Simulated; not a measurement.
# SrYSi4N7: from the listed structure to its properties, part 2 of 2

The task, for SrYSi4N7: find the equilibrium cell and compute bands, density of states and charges.

DFT LDA, scalar-relativistic, plane waves, PAW. The steps go on from the part before.

## Step 4: Electronic structure at the relaxed geometry

input.yaml reads:

```yaml
crystal:
  lattice:
    - [5.9596454872, 0.0, 0.0]
    - [-2.9798227436, 5.1612043895, 0.0]
    - [0.0, 0.0, 9.7357733864]
  atoms:
    - { symbol: Sr, position: [0.3333333333, 0.6666666667, 0.3683200582] }
    - { symbol: Sr, position: [0.6666666667, 0.3333333333, 0.8683200582] }
    - { symbol: "Y", position: [0.3333333333, 0.6666666667, 0.7370684752] }
    - { symbol: "Y", position: [0.6666666667, 0.3333333333, 0.2370684752] }
    - { symbol: Si, position: [0.1733295122, 0.3466590243, 0.0464162276] }
    - { symbol: Si, position: [0.8266704878, 0.1733295122, 0.5464162276] }
    - { symbol: Si, position: [0.6533409757, 0.8266704878, 0.0464162276] }
    - { symbol: Si, position: [0.8266704878, 0.6533409757, 0.5464162276] }
    - { symbol: Si, position: [0.1733295122, 0.8266704878, 0.0464162276] }
    - { symbol: Si, position: [0.3466590243, 0.1733295122, 0.5464162276] }
    - { symbol: Si, position: [0.0, 0.0, 0.3120319431] }
    - { symbol: Si, position: [0.0, 0.0, 0.8120319431] }
    - { symbol: "N", position: [0.0216537373, 0.5108268687, 0.0985676069] }
    - { symbol: "N", position: [0.5108268687, 0.0216537373, 0.5985676069] }
    - { symbol: "N", position: [0.4891731313, 0.5108268687, 0.0985676069] }
    - { symbol: "N", position: [0.9783462627, 0.4891731313, 0.5985676069] }
    - { symbol: "N", position: [0.4891731313, 0.9783462627, 0.0985676069] }
    - { symbol: "N", position: [0.5108268687, 0.4891731313, 0.5985676069] }
    - { symbol: "N", position: [0.0, 0.0, 0.121724679] }
    - { symbol: "N", position: [0.0, 0.0, 0.621724679] }
    - { symbol: "N", position: [0.8465338293, 0.6930676586, 0.3729011138] }
    - { symbol: "N", position: [0.1534661707, 0.8465338293, 0.8729011138] }
    - { symbol: "N", position: [0.3069323414, 0.1534661707, 0.3729011138] }
    - { symbol: "N", position: [0.1534661707, 0.3069323414, 0.8729011138] }
    - { symbol: "N", position: [0.8465338293, 0.1534661707, 0.3729011138] }
    - { symbol: "N", position: [0.6930676586, 0.8465338293, 0.8729011138] }
basis:
  ecutwfc: 420
kpoints:
  mp_grid: { grid: [6, 6, 4] }
  band_path:
    path:
      - [[0.0, 0.0, 0.0], [0.5, 0.0, 0.0], [0.33333333, 0.33333333, 0.0], [0.0, 0.0, 0.0], [0.0, 0.0, 0.5], [0.5, 0.0, 0.5], [0.33333333, 0.33333333, 0.5], [0.0, 0.0, 0.5]]
      - [[0.5, 0.0, 0.5], [0.5, 0.0, 0.0]]
      - [[0.33333333, 0.33333333, 0.5], [0.33333333, 0.33333333, 0.0]]
    npoints: 10
hamiltonian:
  xc: lda
scf:
  occupations: { method: gaussian, width: 0.02 }
  n_extra_bands: 65
output:
  forces: true
  stress: true
  eigenvalues: true
  populations: true
  dos: { projected: true, de: 0.02, nscf_kmesh: { grid: [9, 9, 6] } }
  bader: false
  write_density: true
  write_potential: true
  elf: true
  volumetric_format: npy
```

Command:

```
$ dft run input.yaml --threads 8 --pin off --max-ram 22528MiB --backend cpu --events-out ev --progress --plain --runs-dir out
```

The program printed:

```text
Warning: RAYON_NUM_THREADS=8 ignored (pool sized by the plan → 8); use --threads N
scf.n_extra_bands = 65 over 72 filled bands (N_el = 144.0): the run solves 137 bands
Engine: dft, x86_64-unknown-linux-gnu
Pseudopotentials: kind: paw
Pseudopotential: Sr, paw, valence charge 10, recommended cutoff 420 eV (normal), Sr.paw
Pseudopotential: Y, paw, valence charge 11, recommended cutoff 420 eV (normal), Y.paw
Pseudopotential: Si, paw, valence charge 4, recommended cutoff 420 eV (normal), Si.paw
Pseudopotential: N, paw, valence charge 5, recommended cutoff 420 eV (normal), N.paw
Functional definition: SPW92
  exchange = slater_x
  correlation = pw_c
Crystal: 26 atoms, lattice volume = 299.462 Å³
Basis set: ecut = 420 eV, 5805 PW (Γ)
Bands: 137, of which v1, the nominal top of the filled ones, is band 72 counted from 1 (71 counted from 0)
Symmetry: 12 space group operations
Space group: P63mc (ITA 186), of the structure as read, at distance tolerance 6.7e-5 Å
k-points: 21 of 144 (time reversal used)
Non-local potential: Sr, projectors of the file, l = 0: 3, l = 1: 2, l = 2: 2
Non-local potential: Y, projectors of the file, l = 0: 3, l = 1: 2, l = 2: 2, l = 3: 1
Non-local potential: Si, projectors of the file, l = 0: 2, l = 1: 2, l = 2: 2
Non-local potential: N, projectors of the file, l = 0: 2, l = 1: 2, l = 2: 1
PAW form: soft (Blöchl's): semilocal exchange-correlation on the pseudo side does not see the compensation charge
PAW frozen core: Sr, regenerated for the run's functional, and the local potential with it (the file was generated under x = pbe(κ = 0.804, μ = 0.2195149727645171), c = pbe(β = 0.06672455060314922))
PAW frozen core: Y, regenerated for the run's functional, and the local potential with it (the file was generated under x = pbe(κ = 0.804, μ = 0.2195149727645171), c = pbe(β = 0.06672455060314922))
PAW frozen core: Si, regenerated for the run's functional, and the local potential with it (the file was generated under x = pbe(κ = 0.804, μ = 0.2195149727645171), c = pbe(β = 0.06672455060314922))
PAW frozen core: N, regenerated for the run's functional, and the local potential with it (the file was generated under x = pbe(κ = 0.804, μ = 0.2195149727645171), c = pbe(β = 0.06672455060314922))
PAW one-centre angular grid: Sr, 110 points (default); XC on 64 Gauss nodes
PAW one-centre angular grid: Y, 590 points (default); XC on 64 Gauss nodes
PAW one-centre angular grid: Si, 110 points (default); XC on 64 Gauss nodes
PAW one-centre angular grid: N, 110 points (default); XC on 64 Gauss nodes
Initial density: superposition of atomic densities (neutral atoms: chi_scale 0, normalization atom), corrected by the library's trained network
Initial wavefunctions: pseudopotential atomic-orbital guess
Functional: x = slater, c = lda
SCF iter   1: F=—  HF=-24520.818824 eV  |F-HF|=—  |Δ(HF+E_count)|=         —  Δρ=1.13e-2  dr2=4.23e-1  ethr=1.77e-3  ⟨swp⟩=6.1  Hψ=14047  notcnv=0  defer=522
preconditioner: auto → Resta (q_TF=auto, 2.415 Å⁻¹)  ε∞=3.1  [insulator: Δε(μ)=2.905 eV  Ē_g=17.131 eV  σ=0.020 eV  W_gap=1.00  n_scr=66 (ndim 8)  ℏωp=25.0 eV  f_vac=0.000  D(μ)=0.00/eV (n_scr^D=0)  ε∞_Penn≈3.1]
SCF iter   2: F=—  HF=-24520.726389 eV  |F-HF|=—  |Δ(HF+E_count)|=   9.24e-2  Δρ=5.21e-3  dr2=1.00e-1  ethr=2.93e-4  ⟨swp⟩=1.1  Hψ=3321  notcnv=0  defer=1107
SCF iter   3: F=—  HF=-24520.696665 eV  |F-HF|=—  |Δ(HF+E_count)|=   2.97e-2  Δρ=7.60e-4  dr2=2.85e-3  ethr=6.96e-5  ⟨swp⟩=2.0  Hψ=2656  notcnv=0  defer=1234
SCF iter   4: F=—  HF=-24520.695622 eV  |F-HF|=—  |Δ(HF+E_count)|=   1.04e-3  Δρ=1.41e-4  dr2=8.20e-5  ethr=1.98e-6  ⟨swp⟩=2.0  Hψ=2586  notcnv=0  defer=1234
SCF iter   5: F=—  HF=-24520.695881 eV  |F-HF|=—  |Δ(HF+E_count)|=   2.59e-4  Δρ=3.92e-5  dr2=6.73e-6  ethr=5.70e-8  ⟨swp⟩=2.2  Hψ=3717  notcnv=0  defer=1234
SCF iter   6: F=—  HF=-24520.695879 eV  |F-HF|=—  |Δ(HF+E_count)|=   1.97e-6  Δρ=6.16e-6  dr2=1.22e-7  ethr=4.68e-9  ⟨swp⟩=2.0  Hψ=2716  notcnv=0  defer=1234
SCF iter   7: F=-24520.695879 eV  HF=-24520.695879 eV  |F-HF|=3.20e-9  |Δ(HF+E_count)|=   2.30e-8  Δρ=1.32e-6  dr2=5.65e-9  ethr=6.94e-11  ⟨swp⟩=17.2  Hψ=24878  notcnv=0
SCF 1 converged in 7 iterations: F = -24520.695879 eV  dr2 = 5.65e-9
NSCF: frozen V_eff on 93 k-points
NSCF: frozen V_eff on 48 k-points
SCF converged after 7 iterations
Free energy (F): -24520.695879 eV
Harris-Foulkes:  -24520.695879 eV  (|F-HF|=3.20e-9)
Internal energy: -24520.695879 eV  (E = F + TS)
E sigma→0 (E₀):  -24520.695879 eV
Fermi energy:    11.221739 eV
--- Per-component energies (eV) ---
  E_band       = -55.364114
  E_kinetic    = 3348.516903
  E_local      = -5075.815149  (includes V_loc(G=0)·N_el)
  E_nonlocal   = 1381.177430
  E_hartree    = 1502.248608
  E_xc         = -1987.694952
  E_vxc        = -2201.566379  (∫ρ·V_xc dr)
  E_paw        = -16192.374508  (= ΣΔE_a)
  E_vpaw       = -512.175479  (= ΣTr[D̂ρ^β])
  E_aug_tail   = 0.001359  (compensation charges beyond the density's cutoff)
  E_ewald      = -7499.798275
  E_core_change = 3.042705  (= ΣΔE_core)
  E_smearing   = -0.000000  (= −TS)
  E_closure    = -0.000000  (closes the sum)
  Σ components = -24520.695879   (vs F -24520.695879, Δ=0.00e0)
--- Forces (eV/Å), atoms counted from 1 ---
  atom   1  Sr    -0.00000000     0.00000000    -0.00036155
  atom   2  Sr     0.00000000    -0.00000000    -0.00036155
  atom   3  Y      0.00000000     0.00000000    -0.00232437
  atom   4  Y      0.00000000    -0.00000000    -0.00232437
  atom   5  Si    -0.00000000    -0.00067321    -0.00192944
  atom   6  Si     0.00058302    -0.00033661    -0.00192944
  atom   7  Si     0.00058302     0.00033661    -0.00192944
  atom   8  Si     0.00000000     0.00067321    -0.00192944
  atom   9  Si    -0.00058302     0.00033661    -0.00192944
  atom  10  Si    -0.00058302    -0.00033661    -0.00192944
  atom  11  Si     0.00000000     0.00000000    -0.00193222
  atom  12  Si     0.00000000    -0.00000000    -0.00193222
  atom  13  N      0.00039579     0.00022851     0.00037942
  atom  14  N     -0.00000000     0.00045702     0.00037942
  atom  15  N     -0.00039579     0.00022851     0.00037942
  atom  16  N     -0.00039579    -0.00022851     0.00037942
  atom  17  N      0.00000000    -0.00045702     0.00037942
  atom  18  N      0.00039579    -0.00022851     0.00037942
  atom  19  N      0.00000000    -0.00000000     0.00006535
  atom  20  N      0.00000000     0.00000000     0.00006535
  atom  21  N     -0.00000000    -0.00305101     0.00307114
  atom  22  N      0.00264225    -0.00152550     0.00307114
  atom  23  N      0.00264225     0.00152550     0.00307114
  atom  24  N     -0.00000000     0.00305101     0.00307114
  atom  25  N     -0.00264225     0.00152550     0.00307114
  atom  26  N     -0.00264225    -0.00152550     0.00307114
  max |Σ_I F_I| component: 2.11e-5 eV/Å
--- Stress (GPa, compression-positive) ---
       -0.040412       0.000000       0.000000
        0.000000      -0.040412       0.000000
        0.000000       0.000000       0.016505
  P = ⅓ Tr σ = -0.0214 GPa (-0.214 kbar)
--- Band table (eV; the first three rows and the last of 21) ---
  k-point 0: bands = ["-30.1619", "-30.1618", "-24.0370", "-24.0369", "-10.6539", "-10.5986", "-10.5986", "-10.5960", "-10.5878", "-10.5878", "-7.6832", "-7.2009", "-6.2164", "-6.2164", "-6.1804", "-6.1804", "-6.1725", "-6.1043", "-5.9404", "-5.2328", "-4.7710", "-4.7710", "-4.7159", "-4.6438", "-4.4368", "-4.4368", "-3.7743", "-3.7743", "-3.5460", "-3.5460", "1.0978", "1.0978", "1.2347", "1.6027", "1.6027", "2.0557", "3.8095", "4.2695", "4.2819", "4.2819", "4.7403", "4.8704", "5.0568", "5.0568", "5.5984", "5.6733", "5.7844", "6.0619", "6.0619", "6.3199", "6.3199", "6.4554", "6.6468", "6.6468", "6.7484", "6.7484", "7.2026", "7.2026", "7.3792", "7.5303", "7.5303", "8.2735", "8.2837", "8.2837", "8.7936", "8.7936", "8.9975", "8.9975", "9.1990", "9.1990", "9.3913", "9.6043", "12.7356", "12.7465", "12.7465", "13.1411", "13.1411", "13.2528", "14.0419", "14.3445", "14.3445", "14.4092", "14.7439", "14.7439", "15.0915", "15.2971", "15.5779", "15.5779", "15.5905", "15.9203", "15.9203", "16.1348", "16.2282", "16.2282", "16.9361", "16.9945", "17.0799", "17.0799", "17.5718", "17.5718", "17.7833", "17.7833", "17.9204", "18.2867", "18.3730", "18.3730", "18.7009", "19.0467", "19.0467", "19.4570", "19.8838", "19.8838", "19.9443", "20.0096", "20.0096", "20.1963", "20.1963", "20.2586", "20.4054", "20.8528", "20.8528", "20.8617", "21.1520", "21.1520", "21.4386", "21.4386", "21.7980", "22.0351", "22.0351", "22.3177", "22.7423", "22.7423", "23.0581", "23.4116", "23.4116", "23.4448", "23.4448"]
[... 3 lines left out ...]
--- Löwdin populations: 26 sites ---
  site symbol       q [e]
     0     Sr      8.2169
     1     Sr      8.2169
     2      Y     10.1705
     3      Y     10.1705
     4     Si      2.7265
     5     Si      2.7265
     6     Si      2.7265
     7     Si      2.7265
     8     Si      2.7265
     9     Si      2.7265
    10     Si      2.7177
    11     Si      2.7177
    12      N      5.9821
    13      N      5.9821
    14      N      5.9821
    15      N      5.9821
    16      N      5.9821
    17      N      5.9821
    18      N      5.8296
    19      N      5.8296
    20      N      6.0002
    21      N      6.0002
    22      N      6.0002
    23      N      6.0002
    24      N      6.0002
    25      N      6.0002
  spilling = 0.013043 (of n_electrons = 144.000000)
```

Run time: 1.9 min. Hardware: 8 threads of Intel Xeon Platinum 8488C (Sapphire Rapids), shared host; peak memory 3.7 GiB.

Per atom:

| atom | Löwdin electrons |
| --- | --- |
| Sr1 | 8.22 |
| Sr2 | 8.22 |
| Y3 | 10.17 |
| Y4 | 10.17 |
| Si5 | 2.73 |
| Si6 | 2.73 |
| Si7 | 2.73 |
| Si8 | 2.73 |
| Si9 | 2.73 |
| Si10 | 2.73 |
| Si11 | 2.72 |
| Si12 | 2.72 |
| N13 | 5.98 |
| N14 | 5.98 |
| N15 | 5.98 |
| N16 | 5.98 |
| N17 | 5.98 |
| N18 | 5.98 |
| N19 | 5.83 |
| N20 | 5.83 |
| N21 | 6.00 |
| N22 | 6.00 |
| N23 | 6.00 |
| N24 | 6.00 |
| N25 | 6.00 |
| N26 | 6.00 |

The Löwdin counts miss 1.88 of the 144 electrons, which the atomic orbitals do not span, so they are no charges.

bands.tsv at the labelled points (eV, zero at the valence-band top; the bands nearest the gap):

```
point  band 69  band 70  band 71  band 72  band 73  band 74  band 75  band 76
    Γ    -0.51    -0.51    -0.32    -0.10     3.03     3.04     3.04     3.43
    M    -1.02    -0.98    -0.71     0.00     4.01     4.30     4.51     4.53
    K    -1.04    -0.98    -0.98    -0.09     4.49     4.49     4.89     4.93
    Γ    -0.51    -0.51    -0.32    -0.10     3.03     3.04     3.04     3.43
    A    -0.75    -0.75    -0.21    -0.21     3.42     3.42     3.55     3.55
    L    -0.92    -0.92    -0.42    -0.42     4.12     4.12     4.51     4.51
    H    -1.00    -1.00    -0.52    -0.52     4.32     4.32     4.73     4.73
    A    -0.75    -0.75    -0.21    -0.21     3.42     3.42     3.55     3.55
    L    -0.92    -0.92    -0.42    -0.42     4.12     4.12     4.51     4.51
    M    -1.02    -0.98    -0.71     0.00     4.01     4.30     4.51     4.53
    H    -1.00    -1.00    -0.52    -0.52     4.32     4.32     4.73     4.73
    K    -1.04    -0.98    -0.98    -0.09     4.49     4.49     4.89     4.93
```

Highest filled and lowest empty level along the path:

```
distance (1/Å)  highest filled (eV)  lowest empty (eV)
          0.00                -0.10               3.03
          0.24                -0.08               3.34
          0.49                -0.01               3.87
          0.68                -0.01               4.05
          0.82                -0.07               4.30
          0.96                -0.09               4.49
          1.24                -0.05               3.87
          1.52                -0.18               3.14
          1.73                -0.11               3.05
          1.86                -0.15               3.21
          1.99                -0.21               3.42
          2.23                -0.33               3.65
          2.47                -0.41               4.02
          2.66                -0.43               4.15
          2.81                -0.49               4.30
          2.95                -0.52               4.32
          3.23                -0.43               4.10
          3.51                -0.26               3.53
          3.68                -0.35               4.09
          3.81                -0.13               4.01
          3.94                -0.01               4.01
          4.04                -0.39               4.33
          4.16                -0.18               4.43
          4.29                -0.09               4.49
```

States per cell in windows of 1 eV, from dos.tsv and pdos.tsv (zero at the valence-band top):

```csv
from,to,total,Y 4d,Si 3s,Si 3p,N 2s,N 2p
-8,-7,5.52,0.09,1.06,0.74,0.44,3.13
-7,-6,5.54,0.15,0.41,1.18,0.40,3.29
-6,-5,8.17,0.23,0.39,1.75,0.44,5.18
-5,-4,12.31,0.32,0.19,2.40,0.50,8.48
-4,-3,12.12,0.54,0.09,1.38,0.42,9.15
-3,-2,13.59,0.77,0.05,0.63,0.45,10.87
-2,-1,14.39,0.53,0.04,0.35,0.24,12.45
-1,0,7.97,0.25,0.01,0.14,0.06,7.16
0,1,0.04,0.00,0.00,0.00,0.00,0.03
1,2,0.00,0.00,0.00,0.00,0.00,0.00
2,3,0.00,0.00,0.00,0.00,0.00,0.00
3,4,3.56,0.77,0.21,1.10,0.41,0.30
4,5,11.99,3.82,0.48,2.79,0.97,1.19
5,6,12.37,3.01,0.57,2.39,0.95,1.40
6,7,14.87,1.78,0.84,2.88,1.02,1.76
7,8,16.02,1.20,1.29,3.07,0.79,1.84
8,9,12.38,0.72,0.95,2.87,0.62,1.61
```

A further 64 or so states lie below the table's range.

Density in a lattice plane of the grid's cell (edges 5.96 and 9.74 Å, at 0.333 of the third edge), which holds Sr and Y and Si.

Ten even steps from ' ' (0.05 e/Å³) to '@' (3.62 e/Å³):
```
  ..----..      ..----..    
  --@@##::    ..++**##--    
  --@@%%::    ..**++**==    
  ..::::        ::++==..    
                            
                            
            ..          ....
..        ..::..      ..::::
..        ..::..        ::::
                            
                            
                          ..
                          ..
                --**++::    
              ..##@@@@==    
              ..++@@@@--    
                ..::::      
....    ......            ..
..      ....                
                            
```
Columns run along the first of these edges and rows up along the second, over one cell in 14 and 20 even steps from the bottom left corner. Atoms in the plane (fractional): Sr at (0.67, 0.87), Y at (0.67, 0.24), Si at (0.17, 0.05).

ELF in the same plane.

Ten even steps from ' ' (0.02) to '@' (0.86):
```
--%%@@@@##::  ..##@@@@++    
##@@++**@@++  ##@@==**@@--  
%%@@++##@@**  ##@@::==@@==..
++%%@@@@%%--  --@@@@@@%%..  
  ::----..      ..==--      
..        ::==--      ..====
++..    ::##%%##::    ==##%%
%%::    ==@@@@%%--  ..++@@@@
##--    ==%%@@%%==  ..++@@@@
--..    ::--====::  ..::====
--..    ::----::      ..::--
##--  ..++####++      ::**%%
%%==  ..**%%%%--  ::....**@@
++::    --**==..%%@@@@++..++
              ==@@**##@@..  
....    ....  --@@%%@@%%....
++==::::==**++..--##**::--**
%%++..::##%%%%**..    ::##%%
##--::..++####++..    ::**##
----==------::    ..    ..--
```
Columns run along the first of these edges and rows up along the second, over one cell in 14 and 20 even steps from the bottom left corner. Atoms in the plane (fractional): Sr at (0.67, 0.87), Y at (0.67, 0.24), Si at (0.17, 0.05).

Both are smooth fields of the valence electrons: close to the nuclei they are not physical.

Maxima of ELF outside the ion cores: 0.92 on the N–Si line, 0.9 Å from N; 0.86 beside N, off the lines to its neighbours, 0.6 Å from N; 0.85 in the shell around N, 0.7 Å from N.

## Step 5: Outcome

The summary covers parts 1 to 2.

| quantity | value |
| --- | --- |
| relaxed cell | a = 5.960 Å, b = 5.960 Å, c = 9.736 Å, α = 90.00°, β = 90.00°, γ = 120.00° |
| space group (0.01 Å) | P6_3mc (No. 186) |
| volume | 11.52 Å³/atom |
| formation energy (elements from runs with the same settings, not shown) | -1.60 eV/atom |
| gap | 3.03 eV, indirect on the path |

Relaxation left the volume within 0.5 % of the start. A measured lattice constant a of SrYSi4N7 is 6.016 Å (powder; quoted in “Lu-atom-ordered oxonitridoaluminosilicate Ba0.9Ce0.1LuAl0.2Si3.8N6.9O0.1”, 2020, pmc:7643228); the calculated 5.960 Å misses it by -0.9 %. Measured lattice constant c of SrYSi4N7: 9.7894 Å (powder; quoted in “Lu-atom-ordered oxonitridoaluminosilicate Ba0.9Ce0.1LuAl0.2Si3.8N6.9O0.1”, 2020, pmc:7643228). This calculation gives 9.736 Å (-0.5 %). That is the cell relaxed with LDA, without thermal expansion or zero-point motion. The gap is 3.03 eV, with the valence top at M and the conduction bottom at Γ on the path. Of the projected weight, the top eV of the valence band is N 2p (93 %), and the lowest eV of the conduction band Si 3p (38 %) and Y 4d (28 %).

These are semilocal Kohn-Sham gaps, which aren't the measured quantity. Such gaps usually fall short of the measured ones.
